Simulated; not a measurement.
# AuBr: a trial structure relaxed, part 2 of 4

Aim: relax AuBr from this start, structure reported for this formula (I4_1/amd, No. 141), and see where it ends.

DFT PBE, scalar-relativistic, plane waves, PAW. Earlier steps stand in the parts before.

**3. A loose first relaxation**

input.yaml

```yaml
crystal:
  lattice:
    - [-3.47, 3.47, 4.626]
    - [3.47, -3.47, 4.626]
    - [3.47, 3.47, -4.626]
  atoms:
    - { symbol: Au, position: [0.875, 0.125, 0.75] }
    - { symbol: Au, position: [0.875, 0.625, 0.75] }
    - { symbol: Au, position: [0.375, 0.125, 0.25] }
    - { symbol: Au, position: [0.875, 0.125, 0.25] }
    - { symbol: Br, position: [0.305, 0.305, 0.0] }
    - { symbol: Br, position: [0.055, 0.555, 0.5] }
    - { symbol: Br, position: [0.445, 0.945, 0.5] }
    - { symbol: Br, position: [0.695, 0.695, 0.0] }
basis:
  ecutwfc: 420
kpoints:
  mp_grid: { grid: [4, 4, 4] }
hamiltonian:
  xc: pbe
scf:
  occupations: { method: gaussian, width: 0.1 }
  lower_state_search: "off"
output:
  forces: true
  stress: true
  eigenvalues: true
relax:
  adjacent_minimum: "off"
  f_tol: 0.04
  max_steps: 70
  cell: { stress_tol: 0.4 }
```

On the command line:

```sh
> dft run input.yaml --threads 1 --pin off --max-ram 2560MiB --backend cpu --events-out ev --progress --plain --runs-dir out
```

Standard output:

```text
Warning: RAYON_NUM_THREADS=1 ignored (pool sized by the plan → 1); use --threads N
Engine: dft, x86_64-unknown-linux-gnu
Pseudopotentials: kind: paw
Pseudopotential: Au, paw, valence charge 19, recommended cutoff 420 eV (normal), Au.paw
Pseudopotential: Br, paw, valence charge 7, recommended cutoff 420 eV (normal), Br.paw
Functional definition: PBE
  parameter kappa = 0.804
  parameter beta = 0.06672455060314922
  exchange = pbe_x(kappa = kappa, mu = beta*pi^2/3)
  correlation = pbe_c(beta = beta)
Crystal: 8 atoms, lattice volume = 222.805 Å³
Basis set: ecut = 420 eV, 4355 PW (Γ), exchange–correlation on 96×96×96 points (8 copies of the dense FFT grid, shifted against one another)
Bands: 63, of which v1, the nominal top of the filled ones, is band 52 counted from 1 (51 counted from 0)
Symmetry: 16 space group operations
Space group: I41/amd (ITA 141), of the structure as read, at distance tolerance 6.1e-5 Å
k-points: 13 of 64
Non-local potential: Au, projectors of the file, l = 0: 3, l = 1: 2, l = 2: 2, l = 3: 1
Non-local potential: Br, projectors of the file, l = 0: 2, l = 1: 2, l = 2: 2
PAW form: soft (Blöchl's): semilocal exchange-correlation on the pseudo side does not see the compensation charge
PAW one-centre angular grid: Au, 590 points (default); XC on 64 Gauss nodes
PAW one-centre angular grid: Br, 110 points (default); XC on 64 Gauss nodes
Initial density: superposition of atomic densities (neutral atoms: chi_scale 0, normalization atom), corrected by the library's trained network
Initial wavefunctions: pseudopotential atomic-orbital guess
Functional: x = pbe(κ = 0.804, μ = 0.2195149727645171), c = pbe(β = 0.06672455060314922)
SCF iter   1: F=—  HF=-63730.762900 eV  |F-HF|=—  |Δ(HF+E_count)|=         —  Δρ=1.19e-3  dr2=1.03e-3  ethr=1.77e-3  ⟨swp⟩=7.7  Hψ=3501  notcnv=0  defer=5
preconditioner: auto → Resta (q_TF=auto, 2.403 Å⁻¹)  ε∞=6.0  [insulator: Δε(μ)=1.748 eV  Ē_g=9.473 eV  σ=0.100 eV  W_gap=1.00  n_scr=58 (ndim 8)  ℏωp=21.1 eV  f_vac=0.081  D(μ)=0.00/eV (n_scr^D=0)  ε∞_Penn≈6.0]
SCF iter   2: F=—  HF=-63730.767663 eV  |F-HF|=—  |Δ(HF+E_count)|=   4.76e-3  Δρ=6.20e-4  dr2=2.36e-4  ethr=9.89e-7  ⟨swp⟩=3.2  Hψ=2075  notcnv=0  defer=6
SCF iter   3: F=—  HF=-63730.768167 eV  |F-HF|=—  |Δ(HF+E_count)|=   5.04e-4  Δρ=2.15e-4  dr2=3.03e-5  ethr=2.27e-7  ⟨swp⟩=2.0  Hψ=1188  notcnv=0  defer=6
SCF iter   4: F=—  HF=-63730.768219 eV  |F-HF|=—  |Δ(HF+E_count)|=   5.25e-5  Δρ=2.73e-5  dr2=1.43e-6  ethr=2.91e-8  ⟨swp⟩=2.0  Hψ=1224  notcnv=0  defer=6
SCF iter   5: F=—  HF=-63730.768222 eV  |F-HF|=—  |Δ(HF+E_count)|=   3.09e-6  Δρ=1.22e-5  dr2=2.96e-7  ethr=1.38e-9  ⟨swp⟩=2.0  Hψ=1217  notcnv=0  defer=6
SCF iter   6: F=-63730.768223 eV  HF=-63730.768223 eV  |F-HF|=8.61e-9  |Δ(HF+E_count)|=   1.42e-7  Δρ=3.19e-6  dr2=3.23e-8  ethr=9.62e-11  ⟨swp⟩=11.4  Hψ=3892  notcnv=0
SCF 1 converged in 6 iterations: F = -63730.768223 eV  dr2 = 3.23e-8
relax step   1: F+E_penalty+E_count = -63730.76822264 eV  Δ(F+E_penalty+E_count) = +0.000e0 eV  max|allowed force component| = 4.657e-1 eV/Å  Δτ_max = 0.0000 Å  P = +3.505 GPa  Ω = 222.805 Å³  (6 SCF iters, dr2 threshold 1.00e-7 eV, accepted)
Crystal: 8 atoms, lattice volume = 254.830 Å³
Basis set: ecut = 420 eV, 4953 PW (Γ), exchange–correlation on 96×96×96 points (8 copies of the dense FFT grid, shifted against one another)
Initial density: handed on by an earlier stage of this run
Initial wavefunctions: those handed on with the density
iter 1 solved again at ethr=5.82e-5 eV; its pass at ethr=3.10e-3 eV (dr2=6.06e-2 eV) is discarded
SCF iter   1: F=—  HF=-63731.004243 eV  |F-HF|=—  |Δ(HF+E_count)|=         —  Δρ=5.45e-3  dr2=6.23e-2  ethr=5.82e-5  ⟨swp⟩=1.4  Hψ=4360  notcnv=0
preconditioner: auto → Resta (q_TF=auto, 2.350 Å⁻¹)  ε∞=5.7  [insulator: Δε(μ)=2.135 eV  Ē_g=9.090 eV  σ=0.100 eV  W_gap=1.00  n_scr=58 (ndim 8)  ℏωp=19.7 eV  f_vac=0.151  D(μ)=0.00/eV (n_scr^D=0)  ε∞_Penn≈5.7]
SCF iter   2: F=—  HF=-63730.994604 eV  |F-HF|=—  |Δ(HF+E_count)|=   9.64e-3  Δρ=2.82e-3  dr2=1.63e-2  ethr=5.82e-5  ⟨swp⟩=2.5  Hψ=1202  notcnv=0
SCF iter   3: F=—  HF=-63730.993679 eV  |F-HF|=—  |Δ(HF+E_count)|=   9.25e-4  Δρ=8.82e-4  dr2=3.03e-3  ethr=1.57e-5  ⟨swp⟩=1.1  Hψ=820  notcnv=0
SCF iter   4: F=—  HF=-63730.993905 eV  |F-HF|=—  |Δ(HF+E_count)|=   2.26e-4  Δρ=2.49e-4  dr2=3.13e-4  ethr=2.92e-6  ⟨swp⟩=2.0  Hψ=1189  notcnv=0
SCF iter   5: F=—  HF=-63730.994034 eV  |F-HF|=—  |Δ(HF+E_count)|=   1.29e-4  Δρ=6.69e-5  dr2=1.15e-5  ethr=3.01e-7  ⟨swp⟩=2.0  Hψ=1228  notcnv=0
SCF iter   6: F=-63730.994048 eV  HF=-63730.994047 eV  |F-HF|=6.22e-7  |Δ(HF+E_count)|=   1.32e-5  Δρ=1.49e-5  dr2=7.11e-7  ethr=7.69e-10  ⟨swp⟩=7.2  Hψ=4249  notcnv=0
SCF 2 converged in 6 iterations: F = -63730.994048 eV  dr2 = 7.11e-7
relax step   2: F+E_penalty+E_count = -63730.99404781 eV  Δ(F+E_penalty+E_count) = -2.258e-1 eV  max|allowed force component| = 1.711e-1 eV/Å  Δτ_max = 0.0863 Å  P = -0.290 GPa  Ω = 254.830 Å³  energy of the carried Pulay correction = -5.488e-3 eV  (6 SCF iters, dr2 threshold 8.00e-7 eV, accepted)
Crystal: 8 atoms, lattice volume = 258.761 Å³
Basis set: ecut = 420 eV, 5057 PW (Γ), exchange–correlation on 96×96×96 points (8 copies of the dense FFT grid, shifted against one another)
iter 1 solved again at ethr=1.85e-6 eV; its pass at ethr=3.10e-3 eV (dr2=1.92e-3 eV) is discarded
SCF iter   1: F=—  HF=-63731.007447 eV  |F-HF|=—  |Δ(HF+E_count)|=         —  Δρ=1.24e-3  dr2=1.85e-3  ethr=1.85e-6  ⟨swp⟩=2.2  Hψ=4211  notcnv=0
preconditioner: auto → Resta (q_TF=auto, 2.344 Å⁻¹)  ε∞=5.7  [insulator: Δε(μ)=2.169 eV  Ē_g=9.069 eV  σ=0.100 eV  W_gap=1.00  n_scr=58 (ndim 8)  ℏωp=19.6 eV  f_vac=0.156  D(μ)=0.00/eV (n_scr^D=0)  ε∞_Penn≈5.7]
SCF iter   2: F=—  HF=-63731.007235 eV  |F-HF|=—  |Δ(HF+E_count)|=   2.12e-4  Δρ=6.89e-4  dr2=6.30e-4  ethr=1.78e-6  ⟨swp⟩=1.0  Hψ=819  notcnv=0
SCF iter   3: F=—  HF=-63731.007160 eV  |F-HF|=—  |Δ(HF+E_count)|=   7.50e-5  Δρ=7.26e-5  dr2=2.14e-5  ethr=6.06e-7  ⟨swp⟩=2.1  Hψ=1066  notcnv=0
SCF iter   4: F=—  HF=-63731.007170 eV  |F-HF|=—  |Δ(HF+E_count)|=   1.01e-5  Δρ=3.30e-5  dr2=3.97e-6  ethr=2.06e-8  ⟨swp⟩=2.2  Hψ=1283  notcnv=0
SCF iter   5: F=-63731.007172 eV  HF=-63731.007171 eV  |F-HF|=1.87e-7  |Δ(HF+E_count)|=   1.20e-6  Δρ=1.17e-5  dr2=6.41e-7  ethr=7.69e-10  ⟨swp⟩=8.0  Hψ=3640  notcnv=0
SCF 3 converged in 5 iterations: F = -63731.007172 eV  dr2 = 6.41e-7
relax step   3: F+E_penalty+E_count = -63731.00717157 eV  Δ(F+E_penalty+E_count) = -1.312e-2 eV  max|allowed force component| = 5.529e-2 eV/Å  Δτ_max = 0.0264 Å  P = -0.075 GPa  Ω = 258.761 Å³  energy of the carried Pulay correction = -6.112e-3 eV  (5 SCF iters, dr2 threshold 8.00e-7 eV, accepted)
Crystal: 8 atoms, lattice volume = 261.879 Å³
Basis set: ecut = 420 eV, 5103 PW (Γ), exchange–correlation on 96×96×96 points (8 copies of the dense FFT grid, shifted against one another)
iter 1 solved again at ethr=1.05e-6 eV; its pass at ethr=3.10e-3 eV (dr2=1.09e-3 eV) is discarded
SCF iter   1: F=—  HF=-63731.012477 eV  |F-HF|=—  |Δ(HF+E_count)|=         —  Δρ=9.67e-4  dr2=1.14e-3  ethr=1.05e-6  ⟨swp⟩=3.5  Hψ=4886  notcnv=0
preconditioner: auto → Resta (q_TF=auto, 2.339 Å⁻¹)  ε∞=5.6  [insulator: Δε(μ)=2.160 eV  Ē_g=9.070 eV  σ=0.100 eV  W_gap=1.00  n_scr=58 (ndim 8)  ℏωp=19.5 eV  f_vac=0.164  D(μ)=0.00/eV (n_scr^D=0)  ε∞_Penn≈5.6]
SCF iter   2: F=—  HF=-63731.012411 eV  |F-HF|=—  |Δ(HF+E_count)|=   6.63e-5  Δρ=5.26e-4  dr2=3.55e-4  ethr=1.05e-6  ⟨swp⟩=1.1  Hψ=820  notcnv=0
SCF iter   3: F=—  HF=-63731.012412 eV  |F-HF|=—  |Δ(HF+E_count)|=   8.87e-7  Δρ=5.17e-5  dr2=1.08e-5  ethr=3.41e-7  ⟨swp⟩=2.0  Hψ=1115  notcnv=0
SCF iter   4: F=—  HF=-63731.012347 eV  |F-HF|=—  |Δ(HF+E_count)|=   6.41e-5  Δρ=1.87e-5  dr2=1.54e-6  ethr=1.04e-8  ⟨swp⟩=2.1  Hψ=1216  notcnv=0
SCF iter   5: F=—  HF=-63731.012348 eV  |F-HF|=—  |Δ(HF+E_count)|=   7.77e-7  Δρ=1.11e-5  dr2=3.75e-7  ethr=1.48e-9  ⟨swp⟩=2.3  Hψ=1325  notcnv=0
SCF iter   6: F=-63731.012348 eV  HF=-63731.012348 eV  |F-HF|=2.17e-8  |Δ(HF+E_count)|=   5.74e-8  Δρ=2.09e-6  dr2=1.56e-8  ethr=1.84e-10  ⟨swp⟩=6.3  Hψ=3125  notcnv=0
SCF 4 converged in 6 iterations: F = -63731.012348 eV  dr2 = 1.56e-8
relax step   4: F+E_penalty+E_count = -63731.01234830 eV  Δ(F+E_penalty+E_count) = -5.177e-3 eV  max|allowed force component| = 3.821e-3 eV/Å  Δτ_max = 0.0137 Å  P = -0.020 GPa  Ω = 261.879 Å³  energy of the carried Pulay correction = -6.599e-3 eV  (6 SCF iters, dr2 threshold 1.91e-7 eV, accepted)
Initial wavefunctions: pseudopotential atomic-orbital guess (no wavefunctions were taken with the density)
iter 1 solved again at ethr=3.14e-7 eV; its pass at ethr=3.10e-3 eV (dr2=3.27e-4 eV) is discarded
SCF iter   1: F=—  HF=-63730.926937 eV  |F-HF|=—  |Δ(HF+E_count)|=         —  Δρ=1.15e-3  dr2=1.20e-4  ethr=3.14e-7  ⟨swp⟩=4.1  Hψ=5964  notcnv=0
preconditioner: auto → Resta (q_TF=auto, 2.339 Å⁻¹)  ε∞=5.6  [insulator: Δε(μ)=2.162 eV  Ē_g=9.071 eV  σ=0.100 eV  W_gap=1.00  n_scr=58 (ndim 8)  ℏωp=19.5 eV  f_vac=0.163  D(μ)=0.00/eV (n_scr^D=0)  ε∞_Penn≈5.6]
SCF iter   2: F=—  HF=-63730.990369 eV  |F-HF|=—  |Δ(HF+E_count)|=   6.34e-2  Δρ=5.81e-4  dr2=2.43e-5  ethr=1.16e-7  ⟨swp⟩=2.0  Hψ=1287  notcnv=0
SCF iter   3: F=—  HF=-63731.017461 eV  |F-HF|=—  |Δ(HF+E_count)|=   2.71e-2  Δρ=1.10e-4  dr2=3.15e-6  ethr=2.34e-8  ⟨swp⟩=2.0  Hψ=1287  notcnv=0
SCF iter   4: F=—  HF=-63731.018162 eV  |F-HF|=—  |Δ(HF+E_count)|=   7.01e-4  Δρ=3.28e-5  dr2=6.64e-7  ethr=3.03e-9  ⟨swp⟩=2.0  Hψ=1280  notcnv=0
SCF iter   5: F=—  HF=-63731.018248 eV  |F-HF|=—  |Δ(HF+E_count)|=   8.59e-5  Δρ=3.32e-6  dr2=5.68e-8  ethr=6.38e-10  ⟨swp⟩=2.0  Hψ=1247  notcnv=0
SCF iter   6: F=-63731.018248 eV  HF=-63731.018248 eV  |F-HF|=3.02e-9  |Δ(HF+E_count)|=   2.35e-7  Δρ=8.08e-7  dr2=4.40e-9  ethr=4.92e-12  ⟨swp⟩=5.7  Hψ=3662  notcnv=0
SCF 5 converged in 6 iterations: F = -63731.018248 eV  dr2 = 4.40e-9
relax step   5: F+E_penalty+E_count = -63731.01824833 eV  Δ(F+E_penalty+E_count) = -5.900e-3 eV  max|allowed force component| = 2.657e-3 eV/Å  Δτ_max = 0.0000 Å  P = -0.010 GPa  Ω = 261.879 Å³  stress off target by 1.12e-1 GPa  SCF on the basis re-selected at this cell (its energy is not comparable with the rows above)  (6 SCF iters)
basis re-selected at this cell: Δ(F+E_penalty+E_count) = -5.900e-3 eV, ΔP = +0.010 GPa vs the last step (what re-selecting the basis moved, of the pressure what is left beyond the Pulay correction that the steps carried, after the strain that the cell walked since its last selection, with what the two solves' SCF thresholds leave and, on support functions, any second-order correction that the steps lacked; it is no measure of the basis error at this ecutwfc). This SCF's stress stands 1.12e-1 GPa from its target on what of the cell is left free (relax.cell.stress_tol is 4.00e-1 GPa) and its largest allowed force component is 2.66e-3 eV/Å (relax.f_tol is 4.00e-2 eV/Å): within both
SCF converged after 6 iterations
Free energy (F): -63731.018248 eV
Harris-Foulkes:  -63731.018248 eV  (|F-HF|=3.02e-9)
Internal energy: -63731.018248 eV  (E = F + TS)
E sigma→0 (E₀):  -63731.018248 eV
Fermi energy:    5.894583 eV
--- Per-component energies (eV) ---
  E_band       = -1933.901331
  E_kinetic    = 2949.604966
  E_local      = -15128.680877  (includes V_loc(G=0)·N_el)
  E_nonlocal   = 580.643468
  E_hartree    = 6333.740752
  E_xc         = -1961.341666
  E_vxc        = -1503.199053  (∫ρ·V_xc dr)
  E_paw        = -47817.832413  (= ΣΔE_a)
  E_vpaw       = -1499.760896  (= ΣTr[D̂ρ^β])
  E_aug_tail   = 0.005692  (compensation charges beyond the density's cutoff)
  E_ewald      = -8687.158171
  E_smearing   = -0.000000  (= −TS)
  E_closure    = -0.000000  (closes the sum)
  Σ components = -63731.018248   (vs F -63731.018248, Δ=0.00e0)
--- Forces (eV/Å), atoms counted from 1 ---
  atom   1  Au     0.00000000    -0.00000000    -0.00000000
  atom   2  Au     0.00000000    -0.00000000     0.00000000
  atom   3  Au     0.00000000    -0.00000000     0.00000000
  atom   4  Au     0.00000000    -0.00000000     0.00000000
  atom   5  Br    -0.00000000    -0.00000000     0.00265720
  atom   6  Br     0.00000000    -0.00000000     0.00265720
  atom   7  Br     0.00000000    -0.00000000    -0.00265720
  atom   8  Br     0.00000000     0.00000000    -0.00265720
  max |Σ_I F_I| component: 6.07e-18 eV/Å
--- Stress (GPa, compression-positive) ---
        0.041159       0.000000       0.000000
        0.000000       0.041159       0.000000
        0.000000      -0.000000      -0.111845
  P = ⅓ Tr σ = -0.0098 GPa (-0.098 kbar)
--- Band table (eV; the first three rows and the last of 13) ---
  k-point 0: bands = ["-98.8860", "-98.8858", "-98.8858", "-98.8858", "-50.6715", "-50.6711", "-50.6676", "-50.6676", "-50.2473", "-50.2401", "-50.2401", "-50.2363", "-50.1828", "-50.1807", "-50.1807", "-50.1784", "-10.3442", "-10.2017", "-9.8375", "-9.8083", "-0.9697", "-0.9697", "-0.1998", "-0.0890", "0.9154", "0.9154", "1.5051", "1.5403", "1.5411", "1.5411", "2.1084", "2.1084", "2.1411", "2.3016", "2.4157", "2.4578", "2.5515", "2.6555", "2.8977", "2.8977", "2.9153", "3.0121", "3.0121", "3.0585", "3.0585", "3.0978", "3.5375", "4.0980", "4.0980", "4.3614", "4.3614", "4.8141", "6.9750", "7.3676", "8.5310", "8.8843", "8.8843", "9.8255", "9.8255", "10.0575", "12.3866", "12.7046", "13.0595"]
  k-point 1: bands = ["-98.8859", "-98.8858", "-98.8858", "-98.8858", "-50.6709", "-50.6706", "-50.6681", "-50.6681", "-50.2463", "-50.2411", "-50.2395", "-50.2369", "-50.1825", "-50.1811", "-50.1804", "-50.1788", "-10.2679", "-10.1547", "-9.8980", "-9.8890", "-0.8437", "-0.7561", "-0.2876", "-0.0250", "0.9218", "1.0163", "1.0730", "1.2214", "1.4494", "1.6393", "1.6882", "1.9878", "2.0316", "2.1824", "2.5354", "2.5484", "2.8356", "2.8712", "2.9917", "3.0515", "3.0522", "3.0652", "3.0843", "3.2831", "3.3176", "3.3184", "3.4946", "3.6390", "3.9864", "4.0514", "4.3499", "4.6856", "7.1747", "8.1962", "8.3774", "8.3927", "8.5420", "9.6097", "9.9678", "11.2687", "12.2196", "12.8108", "13.1693"]
  k-point 2: bands = ["-98.8859", "-98.8859", "-98.8858", "-98.8858", "-50.6695", "-50.6695", "-50.6693", "-50.6693", "-50.2437", "-50.2437", "-50.2382", "-50.2382", "-50.1818", "-50.1818", "-50.1796", "-50.1796", "-10.0806", "-10.0806", "-10.0331", "-10.0331", "-0.5526", "-0.5526", "-0.2697", "-0.2697", "1.0063", "1.0063", "1.0123", "1.0123", "1.5050", "1.5050", "1.5154", "1.5154", "2.0841", "2.0841", "2.7465", "2.7465", "2.9242", "2.9242", "2.9459", "2.9459", "3.0682", "3.0682", "3.2805", "3.2805", "3.4469", "3.4469", "3.7142", "3.7142", "3.8443", "3.8443", "4.4366", "4.4366", "7.8616", "7.8616", "7.8632", "7.8632", "9.3947", "9.3947", "11.5191", "11.5191", "11.8022", "11.8022", "13.2625"]
  k-point 12: bands = ["-98.8859", "-98.8859", "-98.8858", "-98.8858", "-50.6713", "-50.6713", "-50.6676", "-50.6676", "-50.2418", "-50.2418", "-50.2399", "-50.2399", "-50.1809", "-50.1809", "-50.1806", "-50.1806", "-10.2005", "-10.2005", "-9.9048", "-9.9048", "-1.0269", "-1.0269", "-0.0710", "-0.0710", "1.1658", "1.1658", "1.7423", "1.7423", "1.7611", "1.7611", "1.9475", "1.9475", "2.1420", "2.1420", "2.4287", "2.4287", "2.5811", "2.5811", "2.7939", "2.7939", "2.8485", "2.8485", "2.9562", "2.9562", "3.0646", "3.0646", "3.3663", "3.3663", "3.9110", "3.9110", "4.6942", "4.6942", "7.4507", "7.4507", "8.7503", "8.7503", "10.7556", "10.7556", "11.3422", "11.3422", "11.5339", "11.5339", "12.6332"]
--- Relaxed structure (4 steps of the walk, 4 accepted, 1 SCFs on fresh bases) ---
  F+E_penalty+E_count = -63731.01824833 eV   max|allowed force component| = 2.657e-3 eV/Å   (the final SCF, on the basis selected at the relaxed cell)
  cell:  # Å, volume = 261.8794 Å³
    - [-3.708037454260611, 3.708037454260611, 4.761601902586093]
    - [3.708037454260611, -3.708037454260611, 4.761601902586093]
    - [3.708037454260611, 3.708037454260611, -4.761601902586093]
  atoms:
    - { symbol: Au, position: [0.875, 0.12499999999999999, 0.7499999999999999] }
    - { symbol: Au, position: [0.8750000000000002, 0.6250000000000002, 0.7500000000000001] }
    - { symbol: Au, position: [0.375, 0.12500000000000006, 0.25] }
    - { symbol: Au, position: [0.8750000000000002, 0.125, 0.25000000000000006] }
    - { symbol: Br, position: [0.2913382565242203, 0.2913382565242203, 2.2207232040372516e-33] }
    - { symbol: Br, position: [0.04133825652422024, 0.5413382565242204, 0.5000000000000001] }
    - { symbol: Br, position: [0.45866174347577976, 0.9586617434757797, 0.5] }
    - { symbol: Br, position: [0.7086617434757798, 0.7086617434757798, -1.0862598256548942e-34] }
```

Wall time 28 s (1 thread of Intel Xeon 6975P-C (Granite Rapids), shared host); peak memory 0.6 GiB.

Relaxation path:

| step | E - E(step 1) (eV/cell) | largest force component (eV/Å) | pressure (GPa) | volume (Å³) |
| --- | --- | --- | --- | --- |
| 1 | 0.0000 | 0.4657 | 3.51 | 222.80 |
| 2 | -0.2258 | 0.1711 | -0.29 | 254.83 |
| 3 | -0.2389 | 0.0553 | -0.08 | 258.76 |
| 4 | -0.2441 | 0.0038 | -0.02 | 261.88 |
| 5 | -0.2500 | 0.0027 | -0.01 | 261.88 |

Step 1 is the start. Step 5 repeats the geometry before it on a plane-wave basis chosen anew for that cell, so its energy need not be comparable with the rows above.

Lengths and angles in the start's conventional setting:

|  | before | after | change |
| --- | --- | --- | --- |
| a (Å) | 6.940 | 7.416 | +6.9 % |
| b (Å) | 6.940 | 7.416 | +6.9 % |
| c (Å) | 9.252 | 9.523 | +2.9 % |
| volume (Å³/atom) | 27.85 | 32.73 | +17.5 % |
| shortest distance (Å) | 2.405 | 2.439 | +1.4 % |
| space group (0.01 Å) | I4_1/amd | I4_1/amd | same |

The end holds layers, chains or molecules that no bond joins, and this functional has no dispersion term, so the space between them comes out too large.

Forces and stress were held to the start's 16 operations: a distortion of lower symmetry was not tested.

(Part 2 of 4 ends here.)
